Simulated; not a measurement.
# Zn2SiN2: one candidate of a structure search

Aim: relax a trial structure of Zn2SiN2 and see where it ends.

Program: an electronic-structure code. Level of theory: DFT PBE, scalar-relativistic, plane waves, PAW. These are calculated values, not measurements.

## Step 1: Starting point

The structure is trigonal, space group P-3m1 (No. 164). Conventional cell: a = 3.358 Å, b = 3.358 Å, c = 5.933 Å, α = 90.00°, β = 90.00°, γ = 120.00°. Around Zn (site symmetry 3m) lie 4 N at 1.99 to 2.00 Å and 3 Si at 2.59 Å. Si (site symmetry -3m) is surrounded by 6 Zn at 2.59 Å. N (site symmetry 3m) is surrounded by 4 Zn at 1.99 to 2.00 Å.

As a file:

```
Zn Si N
1.0
     3.35766    0.00000    0.00000
    -1.67883    2.90782    0.00000
     0.00000    0.00000    5.93321
Zn Si N
2 1 2
Direct
  0.66667 0.33333 0.71054
  0.33333 0.66667 0.28946
  0.00000 0.00000 0.00000
  0.66667 0.33333 0.37470
  0.33333 0.66667 0.62530
```

The cell is invented: species swapped into a database cell of Gd2SeO2 (P-3m1, No. 164), with Zn on the Gd sites, Si on the Se sites and N on the O sites. Lengths come from tabulated atomic sizes and are only a guess.

## Step 2: Probe: one point on a coarse mesh

Contents of input.yaml:

```yaml
crystal:
  lattice:
    - [3.35765723, 0.0, 0.0]
    - [-1.67882861, 2.90781645, 0.0]
    - [0.0, 0.0, 5.93321041]
  atoms:
    - { symbol: Zn, position: [0.66666667, 0.33333333, 0.71053517] }
    - { symbol: Zn, position: [0.33333333, 0.66666667, 0.28946483] }
    - { symbol: Si, position: [0.0, 0.0, 0.0] }
    - { symbol: "N", position: [0.66666667, 0.33333333, 0.37469727] }
    - { symbol: "N", position: [0.33333333, 0.66666667, 0.62530273] }
basis:
  ecutwfc: 420
kpoints:
  mp_grid: { grid: [6, 6, 4] }
hamiltonian:
  xc: pbe
scf:
  occupations: { method: gaussian, width: 0.1 }
  lower_state_search: "off"
output:
  forces: true
  stress: true
  eigenvalues: true
```

Launch:

```
$ dft run input.yaml --threads 1 --pin off --max-ram 2560MiB --backend cpu --events-out ev --progress --plain --runs-dir out
```

Output (excerpt; [...] marks lines left out):

```text
[...]
SCF converged after 7 iterations
Free energy (F): -8036.604155 eV
[...]
E sigma→0 (E₀):  -8036.598364 eV
Entropy (-TS):   -0.011582 eV (-2.316 meV/atom)
Fermi energy:    9.922912 eV
[...]
--- Forces (eV/Å), atoms counted from 1 ---
  atom   1  Zn    -0.00000000     0.00000000    -0.24869815
  atom   2  Zn     0.00000000    -0.00000000     0.24869815
  atom   3  Si     0.00000000    -0.00000000     0.00000000
  atom   4  N     -0.00000000    -0.00000000    -2.74865709
  atom   5  N      0.00000000     0.00000000     2.74865709
[...]
--- Stress (GPa, compression-positive) ---
       11.701554       0.000000       0.000000
        0.000000      11.701554       0.000000
        0.000000       0.000000      16.750323
  P = ⅓ Tr σ = 13.3845 GPa (133.845 kbar)
--- Band table (eV; the first three rows and the last of 24) ---
  k-point 0: bands = ["-6.3420", "-3.5936", "0.0072", "2.3552", "2.3552", "2.3950", "2.6494", "2.6494", "3.2685", "3.2685", "3.3240", "3.3240", "3.5447", "6.0784", "8.7102", "8.7102", "8.8249", "10.2464", "10.2464", "11.4187", "13.7835", "13.7835", "15.2260", "18.1257"]
[...]
```

Wall time 1.7 s (1 thread of Arm Neoverse V2, shared host); peak memory 0.32 GiB.

From the probe: pressure 13.4 GPa, largest force 2.75 eV/Å, gap on this mesh none (metal). A cheap, loose relaxation comes first.

## Step 3: Spin check on a coarse mesh

Changes to input.yaml since step 2:

```diff
@@ -9,4 +9,4 @@
     - { symbol: Si, position: [0.0, 0.0, 0.0] }
-    - { symbol: "N", position: [0.66666667, 0.33333333, 0.37469727] }
-    - { symbol: "N", position: [0.33333333, 0.66666667, 0.62530273] }
+    - { symbol: "N", position: [0.66666667, 0.33333333, 0.37469727], spin: 1.0 }
+    - { symbol: "N", position: [0.33333333, 0.66666667, 0.62530273], spin: 1.0 }
 basis:
@@ -24 +24,4 @@
   eigenvalues: true
+  populations: true
+magnetization:
+  spin_polarized: true
```

Launch:

```
$ dft run input.yaml --threads 1 --pin off --max-ram 2560MiB --backend cpu --events-out ev --progress --plain --runs-dir out
```

Output (excerpt; [...] marks lines left out):

```text
[...]
SCF converged after 21 iterations
Magnetization: -0.0000 μB (19.0000 up, 19.0000 down)
Absolute magnetization: 0.0000 μB (∫|ρ↑−ρ↓|, with the PAW one-centre terms)
Spin contamination: 0.0000 ħ² per cell (⟨S²⟩ above its minimum at these occupations)
[...]
        0.000000      11.701386       0.000000
        0.000000       0.000000      16.750217
  P = ⅓ Tr σ = 13.3843 GPa (133.843 kbar)
--- Band table (eV; the first three rows and the last of 48) ---
[... band rows left out ...]
[...]
--- Löwdin populations: 5 sites ---
  site symbol       q [e]    m [muB]
     0     Zn     10.4809    -0.0000
     1     Zn     10.4809    -0.0000
     2     Si      4.3940     0.0000
     3      N      6.1151    -0.0000
     4      N      6.1151    -0.0000
  spilling = 0.010895 (of n_electrons = 38.000000)
```

It took 7.7 s on 1 thread of Arm Neoverse V2, shared host; peak memory 0.35 GiB.

Site by site:

```csv
atom,Löwdin electrons
Zn1,10.48
Zn2,10.48
Si3,4.39
N4,6.12
N5,6.12
```

The Löwdin counts miss 0.41 of the 38 electrons, which the atomic orbitals do not span, so they are no charges.

The same cell is solved with trial moments on N. The largest site moment that stays is 0.00 μB and the cell's total 0.00 μB. The workflow keeps spin only above 0.25 μB on a site, so the next run goes without spin.

## Step 4: A loose first relaxation

Changes to input.yaml since step 3:

```diff
@@ -9,4 +9,4 @@
     - { symbol: Si, position: [0.0, 0.0, 0.0] }
-    - { symbol: "N", position: [0.66666667, 0.33333333, 0.37469727], spin: 1.0 }
-    - { symbol: "N", position: [0.33333333, 0.66666667, 0.62530273], spin: 1.0 }
+    - { symbol: "N", position: [0.66666667, 0.33333333, 0.37469727] }
+    - { symbol: "N", position: [0.33333333, 0.66666667, 0.62530273] }
 basis:
@@ -24,4 +24,6 @@
   eigenvalues: true
-  populations: true
-magnetization:
-  spin_polarized: true
+relax:
+  adjacent_minimum: "off"
+  f_tol: 0.04
+  max_steps: 70
+  cell: { stress_tol: 0.4 }
```

Launch:

```
$ dft run input.yaml --threads 1 --pin off --max-ram 2560MiB --backend cpu --events-out ev --progress --plain --runs-dir out
```

Output:

```text
Warning: RAYON_NUM_THREADS=1 ignored (pool sized by the plan → 1); use --threads N
Engine: dft, aarch64-unknown-linux-gnu
Pseudopotentials: kind: paw
Pseudopotential: Zn, paw, valence charge 12, recommended cutoff 420 eV (normal), Zn.paw
Pseudopotential: Si, paw, valence charge 4, recommended cutoff 420 eV (normal), Si.paw
Pseudopotential: N, paw, valence charge 5, recommended cutoff 420 eV (normal), N.paw
Functional definition: PBE
  parameter kappa = 0.804
  parameter beta = 0.06672455060314922
  exchange = pbe_x(kappa = kappa, mu = beta*pi^2/3)
  correlation = pbe_c(beta = beta)
Crystal: 5 atoms, lattice volume = 57.929 Å³
Basis set: ecut = 420 eV, 1147 PW (Γ), exchange–correlation on 48×48×80 points (8 copies of the dense FFT grid, shifted against one another)
Bands: 24, of which v1, the nominal top of the filled ones, is band 19 counted from 1 (18 counted from 0)
Symmetry: 12 space group operations
Space group: P-3m1 (ITA 164), of the structure as read, at distance tolerance 3.9e-5 Å
k-points: 24 of 144
Non-local potential: Zn, projectors of the file, l = 0: 2, l = 1: 2, l = 2: 3, l = 3: 1
Non-local potential: Si, projectors of the file, l = 0: 2, l = 1: 2, l = 2: 2
Non-local potential: N, projectors of the file, l = 0: 2, l = 1: 2, l = 2: 1
PAW form: soft (Blöchl's): semilocal exchange-correlation on the pseudo side does not see the compensation charge
PAW one-centre angular grid: Zn, 590 points (default); XC on 64 Gauss nodes
PAW one-centre angular grid: Si, 110 points (default); XC on 64 Gauss nodes
PAW one-centre angular grid: N, 110 points (default); XC on 64 Gauss nodes
Initial density: superposition of atomic densities (neutral atoms: chi_scale 0, normalization atom), corrected by the library's trained network
Initial wavefunctions: pseudopotential atomic-orbital guess
Functional: x = pbe(κ = 0.804, μ = 0.2195149727645171), c = pbe(β = 0.06672455060314922)
SCF iter   1: F=—  HF=-8036.611656 eV  |F-HF|=—  |Δ(HF+E_count)|=         —  Δρ=1.04e-2  dr2=4.83e-2  ethr=1.77e-3  ⟨swp⟩=5.4  Hψ=2501  notcnv=0
preconditioner: auto → Kerker (q_TF=auto, 2.543 Å⁻¹)  [metal: Δε(μ)=0.065 eV  Ē_g=9.785 eV  σ=0.100 eV  W_gap=0.32  n_scr=22 (ndim 8)  ℏωp=30.1 eV  f_vac=0.003  D(μ)=2.24/eV (n_scr^D=22)]
SCF iter   2: F=—  HF=-8036.605952 eV  |F-HF|=—  |Δ(HF+E_count)|=   5.70e-3  Δρ=4.07e-3  dr2=9.33e-3  ethr=1.27e-4  ⟨swp⟩=2.6  Hψ=1161  notcnv=0
SCF iter   3: F=—  HF=-8036.604567 eV  |F-HF|=—  |Δ(HF+E_count)|=   1.39e-3  Δρ=1.95e-3  dr2=1.73e-3  ethr=2.45e-5  ⟨swp⟩=2.0  Hψ=998  notcnv=0
SCF iter   4: F=—  HF=-8036.604170 eV  |F-HF|=—  |Δ(HF+E_count)|=   3.97e-4  Δρ=4.04e-4  dr2=7.99e-5  ethr=4.55e-6  ⟨swp⟩=2.5  Hψ=945  notcnv=0
SCF iter   5: F=—  HF=-8036.604155 eV  |F-HF|=—  |Δ(HF+E_count)|=   1.54e-5  Δρ=1.07e-4  dr2=8.65e-6  ethr=2.10e-7  ⟨swp⟩=2.3  Hψ=961  notcnv=0
SCF iter   6: F=—  HF=-8036.604154 eV  |F-HF|=—  |Δ(HF+E_count)|=   1.69e-7  Δρ=3.31e-5  dr2=1.01e-6  ethr=2.28e-8  ⟨swp⟩=2.6  Hψ=1025  notcnv=0
SCF iter   7: F=-8036.604155 eV  HF=-8036.604155 eV  |F-HF|=3.47e-8  |Δ(HF+E_count)|=   1.40e-7  Δρ=9.54e-6  dr2=5.95e-8  ethr=2.63e-10  ⟨swp⟩=5.8  Hψ=2794  notcnv=0
SCF 1 converged in 7 iterations: F = -8036.604155 eV  dr2 = 5.95e-8
relax step   1: F+E_penalty+E_count = -8036.60415461 eV  Δ(F+E_penalty+E_count) = +0.000e0 eV  max|allowed force component| = 2.749e0 eV/Å  Δτ_max = 0.0000 Å  P = +13.384 GPa  Ω = 57.929 Å³  (7 SCF iters, dr2 threshold 1.00e-7 eV, accepted)
Crystal: 5 atoms, lattice volume = 61.081 Å³
Basis set: ecut = 420 eV, 1177 PW (Γ), exchange–correlation on 48×48×80 points (8 copies of the dense FFT grid, shifted against one another)
Initial density: handed on by an earlier stage of this run
Initial wavefunctions: those handed on with the density
iter 1 solved again at ethr=2.87e-3 eV; its pass at ethr=3.10e-3 eV (dr2=1.09e0 eV) is discarded
SCF iter   1: F=—  HF=-8037.557566 eV  |F-HF|=—  |Δ(HF+E_count)|=         —  Δρ=2.68e-2  dr2=1.09e0  ethr=2.87e-3  ⟨swp⟩=1.0  Hψ=3710  notcnv=0
preconditioner: auto → Kerker (q_TF=auto, 2.521 Å⁻¹)  [metal: Δε(μ)=0.008 eV  Ē_g=9.884 eV  σ=0.100 eV  W_gap=0.05  n_scr=22 (ndim 8)  ℏωp=29.3 eV  f_vac=0.009  D(μ)=2.57/eV (n_scr^D=22)]
SCF iter   2: F=—  HF=-8037.459500 eV  |F-HF|=—  |Δ(HF+E_count)|=   9.81e-2  Δρ=1.23e-2  dr2=3.66e-1  ethr=2.87e-3  ⟨swp⟩=1.8  Hψ=626  notcnv=0
SCF iter   3: F=—  HF=-8037.420431 eV  |F-HF|=—  |Δ(HF+E_count)|=   3.91e-2  Δρ=5.90e-3  dr2=3.78e-2  ethr=9.63e-4  ⟨swp⟩=3.1  Hψ=1129  notcnv=0  defer=11
SCF iter   4: F=—  HF=-8037.410255 eV  |F-HF|=—  |Δ(HF+E_count)|=   1.02e-2  Δρ=2.61e-3  dr2=5.57e-3  ethr=9.95e-5  ⟨swp⟩=2.0  Hψ=1039  notcnv=0  defer=11
SCF iter   5: F=—  HF=-8037.409252 eV  |F-HF|=—  |Δ(HF+E_count)|=   1.00e-3  Δρ=8.75e-4  dr2=7.65e-4  ethr=1.47e-5  ⟨swp⟩=2.0  Hψ=1011  notcnv=0  defer=11
SCF iter   6: F=—  HF=-8037.409303 eV  |F-HF|=—  |Δ(HF+E_count)|=   5.12e-5  Δρ=3.20e-4  dr2=9.32e-5  ethr=2.01e-6  ⟨swp⟩=3.0  Hψ=1045  notcnv=0  defer=11
SCF iter   7: F=—  HF=-8037.409214 eV  |F-HF|=—  |Δ(HF+E_count)|=   8.90e-5  Δρ=1.23e-4  dr2=1.40e-5  ethr=2.45e-7  ⟨swp⟩=2.0  Hψ=1007  notcnv=0  defer=11
SCF iter   8: F=—  HF=-8037.409223 eV  |F-HF|=—  |Δ(HF+E_count)|=   8.28e-6  Δρ=3.10e-5  dr2=5.31e-7  ethr=3.69e-8  ⟨swp⟩=2.0  Hψ=981  notcnv=0  defer=11
SCF iter   9: F=-8037.409223 eV  HF=-8037.409223 eV  |F-HF|=2.28e-8  |Δ(HF+E_count)|=   5.77e-7  Δρ=1.00e-5  dr2=8.10e-8  ethr=1.32e-9  ⟨swp⟩=9.4  Hψ=2696  notcnv=0
SCF 2 converged in 9 iterations: F = -8037.409223 eV  dr2 = 8.10e-8
relax step   2: F+E_penalty+E_count = -8037.40922306 eV  Δ(F+E_penalty+E_count) = -8.051e-1 eV  max|allowed force component| = 2.157e0 eV/Å  Δτ_max = 0.1382 Å  P = +4.176 GPa  Ω = 61.081 Å³  energy of the carried Pulay correction = -8.464e-3 eV  (9 SCF iters, dr2 threshold 5.00e-7 eV, accepted)
Crystal: 5 atoms, lattice volume = 62.144 Å³
Basis set: ecut = 420 eV, 1213 PW (Γ), exchange–correlation on 48×48×80 points (8 copies of the dense FFT grid, shifted against one another)
iter 1 solved again at ethr=2.92e-3 eV; its pass at ethr=3.10e-3 eV (dr2=1.11e0 eV) is discarded
SCF iter   1: F=—  HF=-8038.373266 eV  |F-HF|=—  |Δ(HF+E_count)|=         —  Δρ=3.07e-2  dr2=1.11e0  ethr=2.92e-3  ⟨swp⟩=1.0  Hψ=3416  notcnv=0
preconditioner: auto → Resta (q_TF=auto, 2.514 Å⁻¹)  ε∞=9.5  [insulator: Δε(μ)=0.125 eV  Ē_g=9.979 eV  σ=0.100 eV  W_gap=0.61  n_scr=22 (ndim 8)  ℏωp=29.0 eV  f_vac=0.006  D(μ)=0.45/eV (n_scr^D=2)  ε∞_Penn≈9.5]
SCF iter   2: F=—  HF=-8038.241005 eV  |F-HF|=—  |Δ(HF+E_count)|=   1.32e-1  Δρ=1.26e-2  dr2=2.72e-1  ethr=2.92e-3  ⟨swp⟩=2.1  Hψ=733  notcnv=0
SCF iter   3: F=—  HF=-8038.209988 eV  |F-HF|=—  |Δ(HF+E_count)|=   3.10e-2  Δρ=7.47e-3  dr2=3.20e-2  ethr=7.14e-4  ⟨swp⟩=2.1  Hψ=1229  notcnv=0  defer=17
SCF iter   4: F=—  HF=-8038.196016 eV  |F-HF|=—  |Δ(HF+E_count)|=   1.40e-2  Δρ=2.14e-3  dr2=2.37e-3  ethr=8.43e-5  ⟨swp⟩=2.0  Hψ=1038  notcnv=0  defer=17
SCF iter   5: F=—  HF=-8038.196126 eV  |F-HF|=—  |Δ(HF+E_count)|=   1.10e-4  Δρ=1.00e-3  dr2=9.15e-4  ethr=6.24e-6  ⟨swp⟩=2.0  Hψ=1038  notcnv=0  defer=17
SCF iter   6: F=—  HF=-8038.195939 eV  |F-HF|=—  |Δ(HF+E_count)|=   1.87e-4  Δρ=1.04e-4  dr2=7.87e-6  ethr=2.41e-6  ⟨swp⟩=2.6  Hψ=1100  notcnv=0  defer=17
SCF iter   7: F=—  HF=-8038.195920 eV  |F-HF|=—  |Δ(HF+E_count)|=   1.91e-5  Δρ=5.49e-5  dr2=4.17e-6  ethr=2.07e-8  ⟨swp⟩=2.0  Hψ=1024  notcnv=0  defer=17
SCF iter   8: F=-8038.195920 eV  HF=-8038.195921 eV  |F-HF|=6.29e-8  |Δ(HF+E_count)|=   7.62e-7  Δρ=1.89e-5  dr2=3.27e-7  ethr=1.32e-9  ⟨swp⟩=8.9  Hψ=3537  notcnv=0
SCF 3 converged in 8 iterations: F = -8038.195920 eV  dr2 = 3.27e-7
relax step   3: F+E_penalty+E_count = -8038.19592047 eV  Δ(F+E_penalty+E_count) = -7.867e-1 eV  max|allowed force component| = 1.529e0 eV/Å  Δτ_max = 0.1947 Å  P = +0.968 GPa  Ω = 62.144 Å³  energy of the carried Pulay correction = -1.122e-2 eV  (8 SCF iters, dr2 threshold 5.00e-7 eV, accepted)
[... 13 lines left out ...]
relax step   4: F+E_penalty+E_count = -8038.66787161 eV  Δ(F+E_penalty+E_count) = -4.720e-1 eV  max|allowed force component| = 5.691e-1 eV/Å  Δτ_max = 0.2000 Å  P = -4.662 GPa  Ω = 64.154 Å³  energy of the carried Pulay correction = -1.630e-2 eV  (8 SCF iters, dr2 threshold 5.00e-7 eV, accepted)
[... 12 lines left out ...]
relax step   5: F+E_penalty+E_count = -8038.83419588 eV  Δ(F+E_penalty+E_count) = -1.663e-1 eV  max|allowed force component| = 2.310e-1 eV/Å  Δτ_max = 0.1970 Å  P = +0.052 GPa  Ω = 60.306 Å³  energy of the carried Pulay correction = -6.424e-3 eV  (7 SCF iters, dr2 threshold 5.00e-7 eV, accepted)
[... 11 lines left out ...]
relax step   6: F+E_penalty+E_count = -8038.84818697 eV  Δ(F+E_penalty+E_count) = -1.399e-2 eV  max|allowed force component| = 4.532e-2 eV/Å  Δτ_max = 0.0419 Å  P = +0.366 GPa  Ω = 60.725 Å³  energy of the carried Pulay correction = -7.529e-3 eV  (6 SCF iters, dr2 threshold 5.00e-7 eV, accepted)
[... 11 lines left out ...]
relax step   7: F+E_penalty+E_count = -8038.84815628 eV  Δ(F+E_penalty+E_count) = +3.068e-5 eV  max|allowed force component| = 2.199e-2 eV/Å  Δτ_max = 0.0103 Å  P = -0.306 GPa  Ω = 60.932 Å³  energy of the carried Pulay correction = -8.072e-3 eV  (6 SCF iters, dr2 threshold 5.00e-7 eV, accepted)
Initial wavefunctions: pseudopotential atomic-orbital guess (no wavefunctions were taken with the density)
iter 1 solved again at ethr=1.99e-7 eV; its pass at ethr=3.10e-3 eV (dr2=7.57e-5 eV) is discarded
SCF iter   1: F=—  HF=-8038.857702 eV  |F-HF|=—  |Δ(HF+E_count)|=         —  Δρ=6.47e-4  dr2=1.61e-5  ethr=1.99e-7  ⟨swp⟩=3.0  Hψ=4041  notcnv=0
preconditioner: auto → Resta (q_TF=auto, 2.522 Å⁻¹)  ε∞=9.5  [insulator: Δε(μ)=0.321 eV  Ē_g=10.073 eV  σ=0.100 eV  W_gap=0.96  n_scr=22 (ndim 8)  ℏωp=29.3 eV  f_vac=0.000  D(μ)=0.04/eV (n_scr^D=0)  ε∞_Penn≈9.5]
SCF iter   2: F=—  HF=-8038.858593 eV  |F-HF|=—  |Δ(HF+E_count)|=   8.92e-4  Δρ=3.45e-4  dr2=7.23e-6  ethr=4.24e-8  ⟨swp⟩=2.0  Hψ=960  notcnv=0
SCF iter   3: F=—  HF=-8038.858894 eV  |F-HF|=—  |Δ(HF+E_count)|=   3.00e-4  Δρ=8.33e-5  dr2=2.59e-7  ethr=1.90e-8  ⟨swp⟩=2.1  Hψ=973  notcnv=0
SCF iter   4: F=—  HF=-8038.858912 eV  |F-HF|=—  |Δ(HF+E_count)|=   1.82e-5  Δρ=1.26e-5  dr2=6.70e-8  ethr=6.81e-10  ⟨swp⟩=2.0  Hψ=1032  notcnv=0
SCF iter   5: F=—  HF=-8038.858912 eV  |F-HF|=—  |Δ(HF+E_count)|=   2.21e-8  Δρ=2.89e-6  dr2=1.91e-9  ethr=1.76e-10  ⟨swp⟩=2.0  Hψ=946  notcnv=0
SCF iter   6: F=-8038.858912 eV  HF=-8038.858912 eV  |F-HF|=2.66e-9  |Δ(HF+E_count)|=   3.83e-9  Δρ=1.09e-6  dr2=1.76e-10  ethr=5.04e-12  ⟨swp⟩=4.1  Hψ=2037  notcnv=0
SCF 8 converged in 6 iterations: F = -8038.858912 eV  dr2 = 1.76e-10
relax step   8: F+E_penalty+E_count = -8038.85891211 eV  Δ(F+E_penalty+E_count) = -1.076e-2 eV  max|allowed force component| = 2.195e-2 eV/Å  Δτ_max = 0.0000 Å  P = -0.099 GPa  Ω = 60.932 Å³  stress off target by 1.76e-1 GPa  SCF on the basis re-selected at this cell (its energy is not comparable with the rows above)  (6 SCF iters)
basis re-selected at this cell: Δ(F+E_penalty+E_count) = -1.076e-2 eV, ΔP = +0.207 GPa vs the last step (what re-selecting the basis moved, of the pressure what is left beyond the Pulay correction that the steps carried, after the strain that the cell walked since its last selection, with what the two solves' SCF thresholds leave and, on support functions, any second-order correction that the steps lacked; it is no measure of the basis error at this ecutwfc). This SCF's stress stands 1.76e-1 GPa from its target on what of the cell is left free (relax.cell.stress_tol is 4.00e-1 GPa) and its largest allowed force component is 2.20e-2 eV/Å (relax.f_tol is 4.00e-2 eV/Å): within both
SCF converged after 6 iterations
Free energy (F): -8038.858912 eV
Harris-Foulkes:  -8038.858912 eV  (|F-HF|=2.66e-9)
Internal energy: -8038.858724 eV  (E = F + TS)
E sigma→0 (E₀):  -8038.858818 eV
Entropy (-TS):   -0.000188 eV (-0.038 meV/atom)
Fermi energy:    9.969671 eV
--- Per-component energies (eV) ---
  E_band       = 123.411742
  E_kinetic    = 552.671031
  E_local      = -4088.811873  (includes V_loc(G=0)·N_el)
  E_nonlocal   = 1348.307477
  E_hartree    = 1722.008960
  E_xc         = -448.155820
  E_vxc        = -301.237472  (∫ρ·V_xc dr)
  E_paw        = -4420.334409  (= ΣΔE_a)
  E_vpaw       = -831.535217  (= ΣTr[D̂ρ^β])
  E_aug_tail   = -0.000539  (compensation charges beyond the density's cutoff)
  E_ewald      = -2704.543552
  E_smearing   = -0.000188  (= −TS)
  E_closure    = -0.000000  (closes the sum)
  Σ components = -8038.858912   (vs F -8038.858912, Δ=0.00e0)
--- Forces (eV/Å), atoms counted from 1 ---
  atom   1  Zn    -0.00000000    -0.00000000     0.02195281
  atom   2  Zn     0.00000000     0.00000000    -0.02195281
  atom   3  Si     0.00000000     0.00000000     0.00000000
  atom   4  N      0.00000000     0.00000000     0.00311606
  atom   5  N      0.00000000     0.00000000    -0.00311606
  max |Σ_I F_I| component: 1.11e-16 eV/Å
--- Stress (GPa, compression-positive) ---
       -0.059754      -0.000000       0.000000
       -0.000000      -0.059754       0.000000
       -0.000000       0.000000      -0.176255
  P = ⅓ Tr σ = -0.0986 GPa (-0.986 kbar)
--- Band table (eV; the first three rows and the last of 24) ---
  k-point 0: bands = ["-6.0680", "-4.8575", "1.0874", "2.3024", "2.3024", "2.4700", "2.4700", "2.7133", "2.8856", "2.8856", "3.2882", "3.3296", "3.3296", "6.7268", "8.2006", "8.3834", "8.3834", "8.8028", "8.8028", "10.3898", "13.5394", "13.5394", "13.8203", "16.5139"]
  k-point 1: bands = ["-5.9217", "-5.0743", "1.0777", "2.2949", "2.2949", "2.4641", "2.4641", "2.8962", "2.8962", "3.0538", "3.3326", "3.3326", "3.4326", "5.8592", "8.4299", "8.4299", "8.7831", "8.7831", "8.8464", "10.2916", "13.3847", "13.3847", "13.8873", "15.3933"]
  k-point 2: bands = ["-5.5578", "-5.5056", "1.0731", "2.2879", "2.2879", "2.4584", "2.4584", "2.9069", "2.9069", "3.1607", "3.3356", "3.3356", "4.4292", "4.5591", "8.4853", "8.4853", "8.7563", "8.7563", "9.3939", "10.0965", "13.2414", "13.2414", "14.1625", "14.4863"]
  k-point 23: bands = ["-4.3491", "-4.3491", "1.4831", "2.2589", "2.2589", "2.5204", "2.8941", "2.9351", "2.9351", "3.1307", "3.5900", "3.5900", "3.9896", "3.9896", "4.1873", "4.2081", "7.6237", "7.6237", "9.3013", "11.0093", "11.0093", "13.6101", "15.3143", "15.6725"]
--- Relaxed structure (7 steps of the walk, 7 accepted, 1 SCFs on fresh bases) ---
  F+E_penalty+E_count = -8038.85891211 eV   max|allowed force component| = 2.195e-2 eV/Å   (the final SCF, on the basis selected at the relaxed cell)
  cell:  # Å, volume = 60.9315 Å³
    - [3.4439913437756893, -2.9609772651525676e-9, 2.7415396012999087e-18]
    - [-1.7219956693235632, 2.9825839956039415, -2.7216872195531095e-27]
    - [4.8444883498051285e-18, 2.796966641739153e-18, 5.931809121670673]
  atoms:
    - { symbol: Zn, position: [0.6666666666666666, 0.3333333333333333, 0.6565058873409607] }
    - { symbol: Zn, position: [0.33333333333333337, 0.6666666666666666, 0.3434941126590393] }
    - { symbol: Si, position: [-3.918573576312785e-35, -4.8018822099542843e-35, 8.789528921586443e-19] }
    - { symbol: N, position: [0.6666666666666666, 0.3333333333333333, 0.2586669667673239] }
    - { symbol: N, position: [0.33333333333333337, 0.6666666666666666, 0.7413330332326761] }
```

It took 17 s on 1 thread of Arm Neoverse V2, shared host; peak memory 0.34 GiB.

The steps of the relaxation:

```
step  E - E(step 1) (eV/cell)  largest force component (eV/Å)  pressure (GPa)  volume (Å³)
   1                   0.0000                          2.7487           13.38        57.93
   2                  -0.8051                          2.1567            4.18        61.08
   3                  -1.5918                          1.5286            0.97        62.14
   4                  -2.0637                          0.5690           -4.66        64.15
   5                  -2.2300                          0.2310            0.05        60.31
   6                  -2.2440                          0.0453            0.37        60.72
   7                  -2.2440                          0.0220           -0.31        60.93
   8                  -2.2548                          0.0220           -0.10        60.93
```

Step 1 is the start. Step 8 repeats the geometry before it on a plane-wave basis chosen anew for that cell, so its energy need not be comparable with the rows above.

|  | before | after | change |
| --- | --- | --- | --- |
| a (Å) | 3.358 | 3.444 | +2.6 % |
| b (Å) | 3.358 | 3.444 | +2.6 % |
| c (Å) | 5.933 | 5.932 | 0.0 % |
| volume (Å³/atom) | 11.59 | 12.19 | +5.2 % |
| shortest distance (Å) | 1.993 | 2.051 | +2.9 % |
| space group (0.01 Å) | P-3m1 | P-3m1 | same |

The run keeps the 12 symmetry operations of the start, so it could not have lowered the symmetry.

(Continued in part 2 of 3.)
